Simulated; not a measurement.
# TaN: stress in a strained cell, part 2 of 2

TaN is deformed so: equal xx and yy strain of -3 %. What stress and forces result, by LAPW, PAW and all-electron datasets made for the crystal?

DFT PBEsol; a database cell (COD). «Crystal datasets» are all-electron PAW datasets made for this crystal. Earlier steps stand in the parts before.

## 5. All-electron PAW on datasets made for the crystal

Contents of input.yaml:

```yaml
crystal:
  lattice:
    - [0.0, 2.11363, 2.179]
    - [2.11363, 0.0, 2.179]
    - [2.11363, 2.11363, 0.0]
  atoms:
    - { symbol: Ta, position: [0.5, 0.5, 0.5] }
    - { symbol: "N", position: [0.0, 0.0, 0.0] }
kpoints:
  mp_grid: { grid: [9, 9, 9] }
scf:
  occupations: { method: fermi_dirac, width: 0.02 }
hamiltonian:
  xc: pbesol
  pseudopotentials: { kind: all_electron, datasets: crystal }
output:
  forces: true
  stress: true
  eigenvalues: true
  efg: { contact_densities: true }
```

On the command line:

```console
dft run input.yaml --threads 1 --pin off --max-ram 3072MiB --backend cpu --events-out ev --progress --plain --runs-dir out
```

Output:

```text
hamiltonian.pseudopotentials.datasets: crystal makes datasets for this crystal and solves the spheres of its atoms anew in each pass: cutoff 500.0 eV, the density's 2000.0 eV; for an error of 0.50 meV an atom under PBE, 1.0 meV for the cell; an energy difference from a run of another recipe may be off by several times the error for the cell, under r2SCAN by more, where some 0.1 meV an atom stays at smaller errors; N in spheres of 0.868 Å, 5 of its electrons in bands; Ta in spheres of 1.238 Å, 27 of its electrons in bands
band count auto-derived: 22 (N_el = 32.0; filled up to band 16; 20 by the electrons, moments and atoms)
Ta: output.efg is read without spin–orbit coupling, which moves field gradients at and beside such atoms by some per cent and up to a factor of two; PAW files take it under magnetization.noncollinear and magnetization.spin_orbit
Engine: dft
Pseudopotentials: kind: all_electron
Pseudopotential: Ta, paw, valence charge 27, recommended cutoff 500 eV (normal), Koelling and Harmon's equation, gaussian nucleus
Pseudopotential: N, paw, valence charge 5, recommended cutoff 500 eV (normal), Koelling and Harmon's equation, gaussian nucleus
Functional definition: PBEsol
  exchange = pbesol_x
  correlation = pbesol_c
Crystal: 2 atoms, lattice volume = 19.469 Å³
Basis set: ecut = 500 eV, 531 PW (Γ), exchange–correlation on 48×48×48 points (8 copies of the dense FFT grid, shifted against one another)
Bands: 22, of which v1, the nominal top of the filled ones, is band 16 counted from 1 (15 counted from 0)
Symmetry: 16 space group operations
Space group: I4/mmm (ITA 139), of the structure as read, at distance tolerance 2.7e-5 Å
k-points: 75 of 729
Non-local potential: Ta, projectors of the file, l = 0: 2, l = 1: 2, l = 2: 1, l = 3: 2
Non-local potential: N, projectors of the file, l = 0: 1, l = 1: 1
PAW form: soft (Blöchl's): semilocal exchange-correlation on the pseudo side does not see the compensation charge
PAW one-centre angular grid: Ta, 590 points (default); XC on its mesh's 1789 points in the sphere
PAW one-centre angular grid: N, 110 points (default); XC on its mesh's 1909 points in the sphere
Initial density: superposition of atomic densities (neutral atoms: chi_scale 0, normalization atom)
Initial wavefunctions: pseudopotential atomic-orbital guess
Functional: x = pbesol(κ = 0.804, μ = 0.12345679012345678), c = pbesol(β = 0.046)
iter 1 solved again at ethr=3.10e-2 eV; its pass at ethr=1.00e-1 eV (dr2=9.91e0 eV) is discarded
SCF iter   1: F=—  HF=-425932.553666 eV  |F-HF|=—  |Δ(HF+E_count)|=         —  Δρ=2.06e-1  dr2=9.64e0  ethr=3.10e-2  ⟨swp⟩=2.0  Hψ=8365  notcnv=0
preconditioner: auto → Kerker (q_TF=auto, 2.964 Å⁻¹)  [metal: Δε(μ)=0.027 eV  Ē_g=24.784 eV  σ=0.020 eV  W_gap=0.32  n_scr=10 (ndim 8)  ℏωp=46.1 eV  f_vac=0.000  D(μ)=0.83/eV (n_scr^D=8)]
SCF iter   2: F=—  HF=-425930.336247 eV  |F-HF|=—  |Δ(HF+E_count)|=    2.22e0  Δρ=7.46e-2  dr2=1.40e0  ethr=3.01e-2  ⟨swp⟩=2.7  Hψ=3398  notcnv=0
preconditioner: auto → none  [insulator: Δε(μ)=0.073 eV  Ē_g=25.219 eV  σ=0.020 eV  W_gap=0.53  n_scr=10 (ndim 8)  ℏωp=46.1 eV  f_vac=0.000  D(μ)=0.50/eV (n_scr^D=0)  ε∞_Penn≈4.3]
SCF iter   3: F=—  HF=-425929.908928 eV  |F-HF|=—  |Δ(HF+E_count)|=   4.27e-1  Δρ=3.91e-2  dr2=1.82e-1  ethr=4.38e-3  ⟨swp⟩=3.0  Hψ=4008  notcnv=0
SCF iter   4: F=—  HF=-425929.902922 eV  |F-HF|=—  |Δ(HF+E_count)|=   6.01e-3  Δρ=1.61e-2  dr2=3.23e-2  ethr=5.68e-4  ⟨swp⟩=2.2  Hψ=3318  notcnv=0
iter 5 solved again at ethr=7.85e-7 eV; its pass at ethr=1.01e-4 eV (dr2=2.51e-4 eV) is discarded
SCF iter   5: F=—  HF=-425929.901899 eV  |F-HF|=—  |Δ(HF+E_count)|=   1.02e-3  Δρ=1.49e-3  dr2=2.48e-4  ethr=7.85e-7  ⟨swp⟩=2.0  Hψ=8388  notcnv=0
SCF iter   6: F=—  HF=-425929.901957 eV  |F-HF|=—  |Δ(HF+E_count)|=   5.83e-5  Δρ=1.40e-3  dr2=4.38e-4  ethr=7.76e-7  ⟨swp⟩=3.0  Hψ=4003  notcnv=0
SCF iter   7: F=—  HF=-425929.901819 eV  |F-HF|=—  |Δ(HF+E_count)|=   1.38e-4  Δρ=2.19e-4  dr2=1.08e-5  ethr=7.76e-7  ⟨swp⟩=3.0  Hψ=3256  notcnv=0
SCF iter   8: F=—  HF=-425929.901797 eV  |F-HF|=—  |Δ(HF+E_count)|=   2.19e-5  Δρ=4.15e-5  dr2=2.60e-7  ethr=3.36e-8  ⟨swp⟩=2.7  Hψ=3906  notcnv=0
SCF iter   9: F=-425929.901797 eV  HF=-425929.901797 eV  |F-HF|=1.16e-9  |Δ(HF+E_count)|=   1.51e-8  Δρ=2.65e-6  dr2=1.18e-9  ethr=8.13e-10  ⟨swp⟩=3.0  Hψ=3139  notcnv=0
SCF 1 converged in 9 iterations: F = -425929.901797 eV  dr2 = 1.18e-9
  Residual-converged pass: ⟨swp⟩=3.0  Hψ=3240  notcnv=0  max |occ|·‖R‖ = 5.2e-6 eV (tolerance 5.3e-6 eV)  dr2=1.22e-9  dr2_onsite=3.46e-9  max |Δocc| = 4.0e-10
SCF converged after 9 iterations
Free energy (F): -425929.901797 eV
Harris-Foulkes:  -425929.901797 eV  (|F-HF|=1.16e-9)
Internal energy: -425929.900017 eV  (E = F + TS)
E sigma→0 (E₀):  -425929.900907 eV
Entropy (-TS):   -0.001781 eV (-0.890 meV/atom)
Past the cutoff: the bands carry plane waves up to 1.75 times it, of which those up to 1.5 times it add -0.000310 eV an atom, each by itself; the spheres take 0.000187 eV an atom off the energy for waves past 1.75 times it
By the cutoff:   a pressure is off by up to 0.008 GPa (1.2 times the spheres' own share and the shells' term, over an atom's volume, and 0.004 GPa: a bound that held against runs at twice the plane waves)
Past the cutoffs: a stress includes 0.0018 GPa for waves and charges beyond them, in addition to the slope of what the spheres take
In the spheres:  the bands' charges fall short by 6.2e-7 e at most (sound up to 1e-3)
Fermi energy:    29.311515 eV
--- Per-component energies (eV) ---
  The terms above E_closure are by the made datasets' own strengths, without shells solved beside the bands.
--- Forces (eV/Å), atoms counted from 1 ---
  atom   1  Ta     0.00000000     0.00000000     0.00000000
  atom   2  N     -0.00000000     0.00000000    -0.00000000
  max |Σ_I F_I| component: 4.73e-29 eV/Å
--- Stress (GPa, compression-positive) ---
       40.495991       0.000000       0.000000
        0.000000      40.495991       0.000000
        0.000000       0.000000      12.495772
  P = ⅓ Tr σ = 31.1626 GPa (311.626 kbar)
--- PAW observables at the nuclei: V_zz in 10²¹ V/m², potentials from the cell's mean, atoms counted from 1 ---
  atom   1  Ta V_zz =   +14.894676   η = 0.0000   by run symmetry: allowed
            electrostatic potential = -14501.511435 V   contact ρ = 8140132.460148 e/Å³
  atom   2  N  V_zz =    +0.989375   η = 0.0000   by run symmetry: allowed
            electrostatic potential = -531.616510 V   contact ρ = 1403.693211 e/Å³
--- Band table (eV; the first three rows and the last of 75) ---
  k-point 0: bands = ["-39.8702", "-6.0867", "-6.0801", "-6.0801", "8.4109", "8.4204", "8.4204", "8.4636", "8.5150", "8.5168", "8.5168", "9.9088", "25.2815", "25.4580", "25.4580", "26.7745", "27.1895", "27.1895", "29.0939", "29.7176"]
  k-point 1: bands = ["-39.8601", "-6.2361", "-6.1008", "-6.0897", "8.4054", "8.4211", "8.4266", "8.4682", "8.5096", "8.5099", "8.5166", "10.2721", "23.9894", "24.3399", "24.4581", "27.3829", "27.6371", "27.6951", "30.3183", "30.9945"]
  k-point 2: bands = ["-39.8343", "-6.6078", "-6.1415", "-6.1139", "8.3857", "8.4362", "8.4419", "8.4805", "8.4932", "8.4960", "8.5174", "11.2252", "21.8372", "22.8826", "22.9737", "28.3589", "28.5960", "28.6795", "32.6550", "33.4811"]
  k-point 74: bands = ["-39.7617", "-7.0444", "-6.5146", "-6.4161", "8.4492", "8.4596", "8.4627", "8.4647", "8.4703", "8.4762", "8.5162", "11.3489", "22.3412", "22.7763", "24.1812", "25.2761", "32.7086", "33.2430", "33.2910", "34.9801"]
```

Wall time 12 s (1 thread of Arm Neoverse V1, shared host); peak memory 0.55 GiB.

In short: pressure 31.16 GPa; no gap; Vzz Ta1 14.89 (η = 0.00), N2 0.99 (η = 0.00) (10²¹ V/m²).

## 6. Stress and forces compared

Stress (GPa, compression positive):

```csv
method,xx,yy,zz,yz,xz,xy
LAPW,40.50,40.50,12.49,0.00,0.00,0.00
PAW,40.94,40.94,12.60,0.00,0.00,0.00
crystal datasets,40.50,40.50,12.50,0.00,0.00,0.00
```

| method | pressure (GPa) | Vzz Ta1 (10²¹ V/m²) | Vzz N2 (10²¹ V/m²) | SCF cycles, all passes |
| --- | --- | --- | --- | --- |
| LAPW | 31.16 | – | – | 8 |
| PAW | 31.49 | 15.94 | 1.00 | 6 |
| crystal datasets | 31.16 | 14.89 | 0.99 | 9 |

## 7. What came out

The summary covers parts 1 to 2.

```
                                 quantity                                              value
                                 pressure  LAPW 31.16, PAW 31.49, crystal datasets 31.16 GPa
largest shear or deviatoric stress (LAPW)                                          18.67 GPa
```

The largest part of the stress beyond the pressure is 18.67 GPa in size, in the zz component; the atoms are carried along and not relaxed. No run of the undeformed cell stands beside it, so the pressure holds what the given cell had before the change. PAW: stress within 0.44 GPa of LAPW. Crystal datasets: stress within 0.01 GPa of LAPW. Spin-orbit coupling is left out, though the cell holds Ta; in elements this heavy it can shift bands and gaps by tenths of an eV.
